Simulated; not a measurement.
# FH4OSi2 radical: single points with varied inputs, part 2 of 2

Gaussian basis; the settings change from run to run. Earlier steps stand in the parts before.

**7. RPA/def2-mTZVP**

Options: correlated electrons set to outside_noble_gas.

File in.yaml:

```yaml
crystal:
  periodic: [false, false, false]
  atoms:
    - {symbol: O, position_ang: [0.842025, 0.494730, -1.543284]}
    - {symbol: Si, position_ang: [0.827363, 0.317161, 0.082773]}
    - {symbol: F, position_ang: [0.813598, 1.754130, 0.789231]}
    - {symbol: Si, position_ang: [-1.026233, -0.817764, 0.930775]}
    - {symbol: H, position_ang: [0.043287, 0.792839, -1.981304]}
    - {symbol: H, position_ang: [2.109823, -0.341676, 0.407203]}
    - {symbol: H, position_ang: [-1.209685, -2.192920, 0.392098]}
    - {symbol: H, position_ang: [-2.308079, -0.063599, 0.866808]}
basis:
  gaussian: {orbitals: def2-mTZVP}
magnetization: {spin_polarized: true, initial_magnetization: 1}
hamiltonian: {xc: {name: PBE0}}
correlation: {method: rpa, electrons: outside_noble_gas}
```

The run is started by

```sh
$ dft run in.yaml --threads 4 --pin off --events-out ev --progress --plain --max-ram 10444MiB
```

Output:

```text
Functional definition: PBE0
  name "PBE0"
  cite "Adamo & Barone, J. Chem. Phys. 110, 6158 (1999) doi:10.1063/1.478522"
  cite "Perdew, Burke & Ernzerhof, Phys. Rev. Lett. 77, 3865 (1996) doi:10.1103/PhysRevLett.77.3865"
  parent pbe
  parameter a = 0.25
  parameter kappa = 0.804
  parameter beta = 0.06672455060314922
  exchange = (1 - a)*pbe_x(kappa = kappa, mu = beta*pi^2/3) + a*exact_x
  correlation = pbe_c(beta = beta)
866 factors; integrals over basis functions are off by at most 9.1e-4 eV
mean field evaluation 1: about -20571.0728 eV, gradient 4.2e1 eV
mean field evaluation 2: about -20571.0850 eV, gradient 4.2e1 eV
mean field evaluation 4: about -20576.1818 eV, gradient 7.0e0 eV
mean field evaluation 8: about -20576.3933 eV, gradient 6.4e-1 eV
mean field evaluation 16: about -20576.3956 eV, gradient 2.7e-4 eV
mean field -20576.39557809 eV, -756.1685903129 hartree, gradient 2.3e-6 eV, S^2 0.753845; 0 other end points of the search recorded, 0 dependent functions left out
12 core orbitals not correlated: weight in the atoms' cores, before any rotation towards them, 1.000 or more for the frozen orbitals, at most 0.000 for the correlated occupied ones
reference -20534.12708612 eV, -754.6152518838 hartree; 13, 12 occupied and 74, 75 virtual orbitals, 866 factors
Total energy: -20555.67431425 eV, -755.4070979122 hartree
```

It took 2.2 s on 4 threads of Arm Neoverse V1, shared host.

⟨S²⟩ 0.754.

**8. wPBEh/cc-pVTZ-DK**

in.yaml: that of step 7 with these lines changed.

```diff
@@ -12,5 +12,5 @@
 basis:
-  gaussian: {orbitals: def2-mTZVP}
+  gaussian: {orbitals: cc-pVTZ-DK}
 magnetization: {spin_polarized: true, initial_magnetization: 1}
-hamiltonian: {xc: {name: PBE0}}
-correlation: {method: rpa, electrons: outside_noble_gas}
+hamiltonian: {xc: {name: wPBEh}}
+output: {forces: true}
```

The command is unchanged.

Output:

```text
Functional definition: wPBEh
  name "wPBEh"
  cite "Heyd, Scuseria & Ernzerhof, J. Chem. Phys. 118, 8207 (2003) doi:10.1063/1.1564060"
  cite "Krukau, Vydrov, Izmaylov & Scuseria, J. Chem. Phys. 125, 224106 (2006) doi:10.1063/1.2404663"
  cite "Heyd & Scuseria, J. Chem. Phys. 120, 7274 (2004) doi:10.1063/1.1668634"
  cite "Ernzerhof & Perdew, J. Chem. Phys. 109, 3313 (1998) doi:10.1063/1.476928"
  cite "Perdew, Burke & Ernzerhof, Phys. Rev. Lett. 77, 3865 (1996) doi:10.1103/PhysRevLett.77.3865"
  parent pbe
  parameter a = 0.25
  parameter omega = 0.11/bohr
  exchange = wpbe_x - a*pbe_x_sr(omega) + a*exact_x_sr(omega)
  correlation = pbe_c
1123 factors; their error is unknown
92 factors; integrals over basis functions are off by at most 8.5e-7 eV
mean field evaluation 1: about -20609.7098 eV, gradient 4.2e1 eV
mean field evaluation 2: about -20592.1560 eV, gradient 7.8e1 eV
mean field evaluation 4: about -20614.9945 eV, gradient 5.8e0 eV
mean field evaluation 8: about -20615.0869 eV, gradient 5.2e-2 eV
mean field evaluation 16: about -20615.1440 eV, gradient 1.3e-4 eV
mean field -20615.14403615 eV, -757.5925698819 hartree, gradient 2.2e-5 eV, S^2 0.754969; 0 other end points of the search recorded, 0 dependent functions left out
the calculation of the forces begins
reference -20615.14407678 eV, -757.5925713751 hartree; 25, 24 occupied and 159, 160 virtual orbitals, 1123 factors
Total energy: -20615.14407678 eV, -757.5925713751 hartree
Relativity: scalar
Atom 0 at     0.842025     0.494730    -1.543284 Å, force    -0.038974     0.051895    -0.284499 eV/Å
Atom 1 at     0.827363     0.317161     0.082773 Å, force    -0.005127    -0.281659     0.083153 eV/Å
Atom 2 at     0.813598     1.754130     0.789231 Å, force    -0.000360     0.293302     0.137922 eV/Å
Atom 3 at    -1.026233    -0.817764     0.930775 Å, force     0.004846    -0.008515     0.038476 eV/Å
Atom 4 at     0.043287     0.792839    -1.981304 Å, force     0.058749    -0.022804     0.042906 eV/Å
Atom 5 at     2.109823    -0.341676     0.407203 Å, force     0.023674    -0.013172    -0.001421 eV/Å
Atom 6 at    -1.209685    -2.192920     0.392098 Å, force    -0.010597    -0.031807    -0.012641 eV/Å
Atom 7 at    -2.308079    -0.063599     0.866808 Å, force    -0.032211     0.012761    -0.003896 eV/Å
Dipole moment:    -0.253727    -0.132193    -0.146067 e Å
```

Wall time 4 s (4 threads of Arm Neoverse V1, shared host); peak memory 0.53 GiB.

Largest force 0.324 eV/Å, dipole 1.54 D, ⟨S²⟩ 0.755.

**9. B2GP-PLYP/STO-3G**

This run has charge -1, multiplicity 1, coordinates scaled by 1.12, a point charge of 0.50 e beside it.

File in.yaml:

```yaml
crystal:
  periodic: [false, false, false]
  atoms:
    - {symbol: O, position_ang: [0.943068, 0.554097, -1.728478]}
    - {symbol: Si, position_ang: [0.926646, 0.355220, 0.092705]}
    - {symbol: F, position_ang: [0.911230, 1.964626, 0.883939]}
    - {symbol: Si, position_ang: [-1.149381, -0.915895, 1.042468]}
    - {symbol: H, position_ang: [0.048482, 0.887980, -2.219061]}
    - {symbol: H, position_ang: [2.363002, -0.382678, 0.456067]}
    - {symbol: H, position_ang: [-1.354848, -2.456070, 0.439150]}
    - {symbol: H, position_ang: [-2.585048, -0.071231, 0.970824]}
basis:
  gaussian: {orbitals: STO-3G, point_charges: [{charge: 0.50, position_ang: [6.454, -0.415, -0.518]}]}
total_charge: -1
hamiltonian: {xc: {name: B2GP-PLYP}}
```

Same command.

Output:

```text
Functional definition: B2GP-PLYP
  name "B2GP-PLYP"
  cite "Karton, Tarnopolsky, Lamère, Schatz & Martin, J. Phys. Chem. A 112, 12868 (2008) doi:10.1021/jp801805p"
  cite "Becke, Phys. Rev. A 38, 3098 (1988) doi:10.1103/PhysRevA.38.3098"
  cite "Lee, Yang & Parr, Phys. Rev. B 37, 785 (1988) doi:10.1103/PhysRevB.37.785"
  parameter a = 0.65
  parameter c = 0.36
  exchange = (1 - a)*b88_x + a*exact_x
  correlation = (1 - c)*lyp_c + c*(mp2_os + mp2_ss)
382 factors; integrals over basis functions are off by at most 2.5e-5 eV
mean field evaluation 1: about -20304.6680 eV, gradient 2.4e1 eV
mean field evaluation 2: about -20304.7053 eV, gradient 2.4e1 eV
mean field evaluation 4: about -20307.5135 eV, gradient 1.1e0 eV
mean field evaluation 8: about -20307.5233 eV, gradient 5.1e-2 eV
mean field evaluation 16: about -20307.5233 eV, gradient 5.9e-6 eV
mean field -20307.52330665 eV, -746.2877165855 hartree, gradient 5.8e-6 eV, S^2 0.000000; 0 other end points of the search recorded, 0 dependent functions left out
12 core orbitals not correlated: weight in the atoms' cores, before any rotation towards them, 1.000 or more for the frozen orbitals, at most 0.000 for the correlated occupied ones
reference -20307.52339273 eV, -746.2877197492 hartree; 13, 13 occupied and 7, 7 virtual orbitals, 382 factors
second order -4.78451699 eV of doubles, -0.00000000 eV of singles
Total energy: -20309.24581885 eV, -746.3510177414 hartree
```

It took 0.5 s on 4 threads of Arm Neoverse V1, shared host.

**10. wB97X/pcseg-2**

Options: the search for lower states set to light.

File in.yaml:

```yaml
crystal:
  periodic: [false, false, false]
  atoms:
    - {symbol: O, position_ang: [0.842025, 0.494730, -1.543284]}
    - {symbol: Si, position_ang: [0.827363, 0.317161, 0.082773]}
    - {symbol: F, position_ang: [0.813598, 1.754130, 0.789231]}
    - {symbol: Si, position_ang: [-1.026233, -0.817764, 0.930775]}
    - {symbol: H, position_ang: [0.043287, 0.792839, -1.981304]}
    - {symbol: H, position_ang: [2.109823, -0.341676, 0.407203]}
    - {symbol: H, position_ang: [-1.209685, -2.192920, 0.392098]}
    - {symbol: H, position_ang: [-2.308079, -0.063599, 0.866808]}
basis:
  gaussian: {orbitals: pcseg-2}
magnetization: {spin_polarized: true, initial_magnetization: 1}
hamiltonian: {xc: {name: wB97X}}
scf: {lower_state_search: light}
output: {forces: true}
```

The command is unchanged.

Output:

```text
Functional definition: wB97X
  name "wB97X"
  cite "Chai & Head-Gordon, J. Chem. Phys. 128, 084106 (2008) doi:10.1063/1.2834918"
  cite "Becke, J. Chem. Phys. 107, 8554 (1997) doi:10.1063/1.475007"
  parameter omega = 0.3/bohr
  parameter cx = 0.157706
  parameter cx1 = 0.726479
  parameter cx2 = 1.04760
  parameter cx3 = -5.70635
  parameter cx4 = 13.2794
  parameter css1 = -4.33879
  parameter css2 = 18.2308
  parameter css3 = -31.7430
  parameter css4 = 17.2901
  parameter cos1 = 2.37031
  parameter cos2 = -11.3995
  parameter cos3 = 6.58405
  parameter cos4 = -3.78132
  # The coefficients of nought are those of the uniform gas.
  exchange = spin_sum(e_x_unif_sr(omega)*poly(b97_u_x, 1 - cx, cx1, cx2, cx3, cx4)) + cx*exact_x_sr(omega)
      + exact_x_lr(omega)
  correlation = spin_sum(e_c_pw_same_spin*poly(b97_u_same, 1, css1, css2, css3, css4))
      + integral(e_c_pw_opposite_spin*poly(b97_u_opposite, 1, cos1, cos2, cos3, cos4))
1033 factors; their error is unknown
231 factors; integrals over basis functions are off by at most 2.7e-5 eV
mean field evaluation 1: about -20582.2215 eV, gradient 4.0e1 eV
mean field evaluation 2: about -20580.8751 eV, gradient 4.7e1 eV
mean field evaluation 4: about -20587.4336 eV, gradient 1.4e0 eV
mean field evaluation 8: about -20587.4446 eV, gradient 4.4e-2 eV
mean field evaluation 16: about -20587.4756 eV, gradient 1.6e-4 eV
mean field -20587.47558554 eV, -756.5757730763 hartree, gradient 4.0e-5 eV, S^2 0.753668; 0 other end points of the search recorded, 0 dependent functions left out
the calculation of the forces begins
reference -20587.47555125 eV, -756.5757718163 hartree; 25, 24 occupied and 159, 160 virtual orbitals, 1033 factors
Total energy: -20587.47555125 eV, -756.5757718163 hartree
Atom 0 at     0.842025     0.494730    -1.543284 Å, force    -0.250948     0.068444    -0.035182 eV/Å
Atom 1 at     0.827363     0.317161     0.082773 Å, force     0.131048    -0.110733     0.034620 eV/Å
Atom 2 at     0.813598     1.754130     0.789231 Å, force    -0.010885     0.015568    -0.003702 eV/Å
Atom 3 at    -1.026233    -0.817764     0.930775 Å, force    -0.068888    -0.024427    -0.039772 eV/Å
Atom 4 at     0.043287     0.792839    -1.981304 Å, force     0.185578    -0.050067     0.034124 eV/Å
Atom 5 at     2.109823    -0.341676     0.407203 Å, force    -0.093437     0.049862    -0.008694 eV/Å
Atom 6 at    -1.209685    -2.192920     0.392098 Å, force     0.016818     0.093596     0.025408 eV/Å
Atom 7 at    -2.308079    -0.063599     0.866808 Å, force     0.090712    -0.042242    -0.006801 eV/Å
Dipole moment:    -0.277744    -0.162579    -0.114472 e Å
```

Run time: 10 s. Hardware: 4 threads of Arm Neoverse V1, shared host; peak memory 0.64 GiB.

Largest force 0.262 eV/Å, dipole 1.64 D, ⟨S²⟩ 0.754.

**11. All runs side by side**

```tsv
level	charge	multiplicity	geometry	functions	energy (eV)	time
B97M-V/def2-mTZVP	0	4	relaxed, point charge	99	-20576.227	12 s
SVWN5/pcseg-2	0	2	relaxed	184	-20493.766	2.4 s
BLYP/def2-SVP	0	2	shaken	84	-20575.530	1.2 s
HSE06/ANO-RCC-VTZP	-1	1	relaxed	184	-20615.208	6.5 s
SPW92/def2-TZVPD	0	2	shaken	202	-20491.783	1.6 s
RPA/def2-mTZVP	0	2	relaxed	99	-20555.674	2.2 s
wPBEh/cc-pVTZ-DK	0	2	relaxed	184	-20615.144	4 s
B2GP-PLYP/STO-3G	-1	1	scaled, point charge	32	-20309.246	0.5 s
wB97X/pcseg-2	0	2	relaxed	184	-20587.476	10 s
```

**12. Summary of results**

This closing draws on all 2 parts.

```
                                         quantity                    value
                                             runs                        9
                                         quickest  B2GP-PLYP/STO-3G, 0.5 s
                                          slowest  B97M-V/def2-mTZVP, 12 s
spread of total energies, same state and geometry                 121.4 eV
                  dipole, same state and geometry           1.54 to 1.64 D
```

What this shows: B97M-V/def2-mTZVP took 23 times as long as B2GP-PLYP/STO-3G. The jobs differ in tasks and options as well as level. Total energies at one charge and spin differ by 121 eV between levels, so only differences within one level mean anything. Some of these runs are scalar-relativistic and others not, which shifts the totals of all-electron atoms past neon by eV; core potentials, where a basis has them, take the core out of the total altogether. At the PBE0-D4/def2-TZVP geometry and in the same state, runs without warnings or point charges leave forces up to 0.63 eV/Å (SVWN5/pcseg-2), against 4.7 eV/Å where the atoms were moved. At that geometry and state the dipole changes by 6 % between the lowest and highest value.
